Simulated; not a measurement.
# C2H9BO: a spread of methods and bases, part 2 of 2

Gaussian basis; the settings change from run to run. Earlier steps stand in the parts before.

### 7 r2SCANh/cc-pVTZ

Options: charge -1, multiplicity 2, a grid of angular degree 23, a point charge of 0.50 e beside it, the search for lower states set to off.

in.yaml

```yaml
crystal:
  periodic: [false, false, false]
  atoms:
    - {symbol: C, position_ang: [-0.909604, 0.756211, -0.969591]}
    - {symbol: B, position_ang: [-0.067674, -0.421102, -0.307791]}
    - {symbol: C, position_ang: [1.413594, -0.076096, 0.183509]}
    - {symbol: O, position_ang: [-0.949433, -0.719913, 1.185489]}
    - {symbol: H, position_ang: [-1.957939, 0.497244, -1.144761]}
    - {symbol: H, position_ang: [-0.883176, 1.691151, -0.393098]}
    - {symbol: H, position_ang: [-0.478784, 0.995843, -1.947945]}
    - {symbol: H, position_ang: [-0.198789, -1.515423, -0.812785]}
    - {symbol: H, position_ang: [2.051261, 0.075163, -0.694746]}
    - {symbol: H, position_ang: [1.893634, -0.873009, 0.764835]}
    - {symbol: H, position_ang: [1.478286, 0.851838, 0.767714]}
    - {symbol: H, position_ang: [-0.914494, 0.091136, 1.707778]}
    - {symbol: H, position_ang: [-0.456482, -1.387845, 1.676292]}
basis:
  gaussian: {orbitals: cc-pVTZ, final_grid: {core_spheres: 8, valence_spheres: 7, degree: 23}, point_charges: [{charge: 0.50, position_ang: [6.316, -0.779, -0.895]}]}
total_charge: -1
magnetization: {spin_polarized: true, initial_magnetization: 1}
hamiltonian: {xc: {name: r2SCANh}}
scf: {lower_state_search: off}
```

Command:

```sh
> dft run in.yaml --threads 2 --pin off --events-out ev --progress --plain --max-ram 32768MiB --backend cpu
```

The log of the run, shortened:

```text
Functional definition: r2SCANh
  name "r2SCANh"
  cite "Bursch, Neugebauer, Ehlert & Grimme, J. Chem. Phys. 156, 134105 (2022) doi:10.1063/5.0086040"
  cite "Furness, Kaplan, Ning, Perdew & Sun, J. Phys. Chem. Lett. 11, 8208 (2020) doi:10.1021/acs.jpclett.0c02405"
  cite "Furness, Kaplan, Ning, Perdew & Sun, J. Phys. Chem. Lett. 11, 9248 (2020) doi:10.1021/acs.jpclett.0c03077"
  parent r2scan
[...]
1247 factors; their error is unknown
[...]
mean field -4942.82882884 eV, -181.6456090901 hartree, gradient 7.5e-6 eV, S^2 0.751877; 0 other end points of the search recorded, 0 dependent functions left out
reference -4942.82884612 eV, -181.6456097254 hartree; 18, 17 occupied and 228, 229 virtual orbitals, 1247 factors
Total energy: -4942.82884612 eV, -181.6456097254 hartree
Checks for a lower state left out: stability, starts, cluster_reference, orbital_swaps, neighbouring_geometries, increment
```

Run time: 7 s. Hardware: 2 threads, shared host; peak memory 0.69 GiB.

⟨S²⟩ 0.752.

### 8 PBE-QIDH/def2-SVP

Options: atoms shaken by 0.08 Å, high accuracy, the search for lower states set to light.

in.yaml

```yaml
crystal:
  periodic: [false, false, false]
  atoms:
    - {symbol: C, position_ang: [-0.895891, 0.722200, -1.054348]}
    - {symbol: B, position_ang: [0.060168, -0.376416, -0.198856]}
    - {symbol: C, position_ang: [1.454776, 0.054054, 0.078826]}
    - {symbol: O, position_ang: [-0.927851, -0.806015, 1.138954]}
    - {symbol: H, position_ang: [-1.931296, 0.494177, -1.112518]}
    - {symbol: H, position_ang: [-0.861722, 1.783284, -0.344933]}
    - {symbol: H, position_ang: [-0.375085, 1.096606, -1.824801]}
    - {symbol: H, position_ang: [-0.243080, -1.511063, -0.788282]}
    - {symbol: H, position_ang: [2.134608, 0.031320, -0.752345]}
    - {symbol: H, position_ang: [1.913108, -0.906692, 0.884448]}
    - {symbol: H, position_ang: [1.326162, 0.804303, 0.874974]}
    - {symbol: H, position_ang: [-1.073747, 0.048826, 1.799278]}
    - {symbol: H, position_ang: [-0.518833, -1.478986, 1.661791]}
basis:
  gaussian: {orbitals: def2-SVP}
hamiltonian: {xc: {name: PBE-QIDH}}
accuracy: high
scf: {lower_state_search: light}
```

The command is unchanged.

The log of the run, shortened:

```text
Functional definition: PBE-QIDH
  name "PBE-QIDH"
  cite "Brémond, Sancho-García, Pérez-Jiménez & Adamo, J. Chem. Phys. 141, 031101 (2014) doi:10.1063/1.4890314"
  cite "Perdew, Burke & Ernzerhof, Phys. Rev. Lett. 77, 3865 (1996) doi:10.1103/PhysRevLett.77.3865"
[...]
2532 factors; integrals over basis functions are off by at most 3.6e-9 eV
[...]
mean field -4923.97943324 eV, -180.9529065786 hartree, gradient 3.2e-8 eV, S^2 0.000000; 0 other end points of the search recorded, 0 dependent functions left out
4 core orbitals not correlated: weight in the atoms' cores, before any rotation towards them, 1.000 or more for the frozen orbitals, at most 0.000 for the correlated occupied ones
reference -4923.97943432 eV, -180.9529066182 hartree; 13, 13 occupied and 84, 84 virtual orbitals, 2532 factors
second order -18.67637234 eV of doubles, -0.00000000 eV of singles
Total energy: -4930.20489177 eV, -181.1816879596 hartree
```

It took 8.5 s on 2 threads, shared host.

### 9 wB97M-V/6-31G

This run has a grid of angular degree 23, finite nuclei.

in.yaml

```yaml
crystal:
  periodic: [false, false, false]
  atoms:
    - {symbol: C, position_ang: [-0.909604, 0.756211, -0.969591]}
    - {symbol: B, position_ang: [-0.067674, -0.421102, -0.307791]}
    - {symbol: C, position_ang: [1.413594, -0.076096, 0.183509]}
    - {symbol: O, position_ang: [-0.949433, -0.719913, 1.185489]}
    - {symbol: H, position_ang: [-1.957939, 0.497244, -1.144761]}
    - {symbol: H, position_ang: [-0.883176, 1.691151, -0.393098]}
    - {symbol: H, position_ang: [-0.478784, 0.995843, -1.947945]}
    - {symbol: H, position_ang: [-0.198789, -1.515423, -0.812785]}
    - {symbol: H, position_ang: [2.051261, 0.075163, -0.694746]}
    - {symbol: H, position_ang: [1.893634, -0.873009, 0.764835]}
    - {symbol: H, position_ang: [1.478286, 0.851838, 0.767714]}
    - {symbol: H, position_ang: [-0.914494, 0.091136, 1.707778]}
    - {symbol: H, position_ang: [-0.456482, -1.387845, 1.676292]}
basis:
  gaussian: {orbitals: 6-31G, final_grid: {core_spheres: 8, valence_spheres: 7, degree: 23}, nuclear_model: gaussian}
hamiltonian: {xc: {name: wB97M-V}}
output: {forces: true}
```

Same command.

The log of the run, shortened:

```text
Functional definition: wB97M-V
  name "wB97M-V"
  cite "Mardirossian & Head-Gordon, J. Chem. Phys. 144, 214110 (2016) doi:10.1063/1.4952647"
  cite "Becke, J. Chem. Phys. 107, 8554 (1997) doi:10.1063/1.475007"
  cite "Vydrov & Van Voorhis, J. Chem. Phys. 133, 244103 (2010) doi:10.1063/1.3521275"
  # Of w^i u^j: cxij and so on, Table III.
[...]
  gx(w, u) = 1 - cx + cx01*u + cx10*w
  gss(w, u) = css00 + css04*u^4 + css10*w + css20*w^2 + css43*w^4*u^3
  gos(w, u) = cos00 + cos10*w + (cos20 + cos21*u)*w^2 + (cos60 + cos61*u)*w^6
[...]
      + integral(e_c_pw_mod_opposite_spin*gos(b97_w_opposite, b97_u_opposite)) + vv10(b, c)
743 factors; integrals over basis functions are off by at most 2.1e-4 eV
273 factors; integrals over basis functions are off by at most 4.2e-6 eV
[...]
Atom 3 at    -0.949433    -0.719913     1.185489 Å, force     0.189316     0.079197    -0.054802 eV/Å
Atom 4 at    -1.957939     0.497244    -1.144761 Å, force    -0.088530    -0.074832     0.021304 eV/Å
Atom 5 at    -0.883176     1.691151    -0.393098 Å, force     0.007103     0.100721     0.097885 eV/Å
Atom 6 at    -0.478784     0.995843    -1.947945 Å, force     0.074831     0.014298    -0.120377 eV/Å
Atom 7 at    -0.198789    -1.515423    -0.812785 Å, force     0.019009     0.029826    -0.002164 eV/Å
Atom 8 at     2.051261     0.075163    -0.694746 Å, force     0.017735     0.005035    -0.118746 eV/Å
Atom 9 at     1.893634    -0.873009     0.764835 Å, force     0.046390    -0.116364     0.076923 eV/Å
Atom 10 at     1.478286     0.851838     0.767714 Å, force    -0.013780     0.118393     0.074185 eV/Å
Atom 11 at    -0.914494     0.091136     1.707778 Å, force    -0.317060     0.728041     0.209305 eV/Å
Atom 12 at    -0.456482    -1.387845     1.676292 Å, force     0.147741    -0.787847     0.180786 eV/Å
Dipole moment:    -0.022444    -0.005729     0.826508 e Å
```

Run time: 2.9 s. Hardware: 2 threads, shared host.

Largest force 0.822 eV/Å, dipole 3.97 D.

### 10 wB97X/def2-mTZVP

Options: a grid of angular degree 23, a point charge of 1.00 e beside it, the search for lower states set to full.

in.yaml: that of step 9 with these lines changed.

```diff
@@ -17,4 +17,4 @@
 basis:
-  gaussian: {orbitals: 6-31G, final_grid: {core_spheres: 8, valence_spheres: 7, degree: 23}, nuclear_model: gaussian}
-hamiltonian: {xc: {name: wB97M-V}}
-output: {forces: true}
+  gaussian: {orbitals: def2-mTZVP, final_grid: {core_spheres: 8, valence_spheres: 7, degree: 23}, point_charges: [{charge: 1.00, position_ang: [5.003, 0.120, 0.239]}]}
+hamiltonian: {xc: {name: wB97X}}
+scf: {lower_state_search: full}
```

The command is unchanged.

The log of the run, shortened:

```text
Functional definition: wB97X
  name "wB97X"
  cite "Chai & Head-Gordon, J. Chem. Phys. 128, 084106 (2008) doi:10.1063/1.2834918"
  cite "Becke, J. Chem. Phys. 107, 8554 (1997) doi:10.1063/1.475007"
[...]
  # The coefficients of nought are those of the uniform gas.
[...]
      + exact_x_lr(omega)
[...]
      + integral(e_c_pw_opposite_spin*poly(b97_u_opposite, 1, cos1, cos2, cos3, cos4))
1090 factors; their error is unknown
338 factors; integrals over basis functions are off by at most 9.8e-6 eV
[...]
mean field -4945.01001248 eV, -181.7257661105 hartree, gradient 5.0e-5 eV, S^2 0.000000; 0 other end points of the search recorded, 0 dependent functions left out
reference -4945.00998463 eV, -181.7257650872 hartree; 17, 17 occupied and 91, 91 virtual orbitals, 1090 factors
Total energy: -4945.00998463 eV, -181.7257650872 hartree
```

It took 2.4 s on 2 threads, shared host.

### 11 The runs in one table

| level | charge | multiplicity | geometry | functions | energy (eV) | time |
| --- | --- | --- | --- | --- | --- | --- |
| CAM-B3LYP/def2-SVP | 0 | 1 | shaken | 101 | -4934.680 | 2.2 s |
| r2SCAN0/def2-mTZVP | 0 | 1 | scaled | 108 | -4941.754 | 3 s |
| r2SCANh/cc-pVTZ-DK | 0 | 3 | relaxed | 246 | -4939.033 | 46 s |
| LC-wPBE/6-31++G** | 0 | 1 | relaxed | 130 | -4942.024 | 2.3 s |
| B2GP-PLYP/x2c-TZVPPall | 1 | 2 | shaken | 250 | -4933.276 | 61 s |
| r2SCANh/cc-pVTZ | -1 | 2 | relaxed, point charge | 246 | -4942.829 | 7 s |
| PBE-QIDH/def2-SVP | 0 | 1 | shaken | 101 | -4930.205 | 8.5 s |
| wB97M-V/6-31G | 0 | 1 | relaxed | 54 | -4940.117 | 2.9 s |
| wB97X/def2-mTZVP | 0 | 1 | relaxed, point charge | 108 | -4945.010 | 2.4 s |

### 12 Summary of results

The summary covers parts 1 to 2.

| quantity | value |
| --- | --- |
| runs | 9 |
| quickest | CAM-B3LYP/def2-SVP, 2.2 s |
| slowest | B2GP-PLYP/x2c-TZVPPall, 61 s |
| spread of total energies, same state and geometry | 1.9 eV |

What this shows: Run time spans a factor of 27, from CAM-B3LYP/def2-SVP to B2GP-PLYP/x2c-TZVPPall. The jobs differ in tasks and options as well as level. The totals spread over 2 eV; they can't be compared across methods or bases. At the PBE0-D4/def2-TZVP geometry and in the same state, runs without warnings or point charges leave forces up to 0.82 eV/Å (wB97M-V/6-31G).
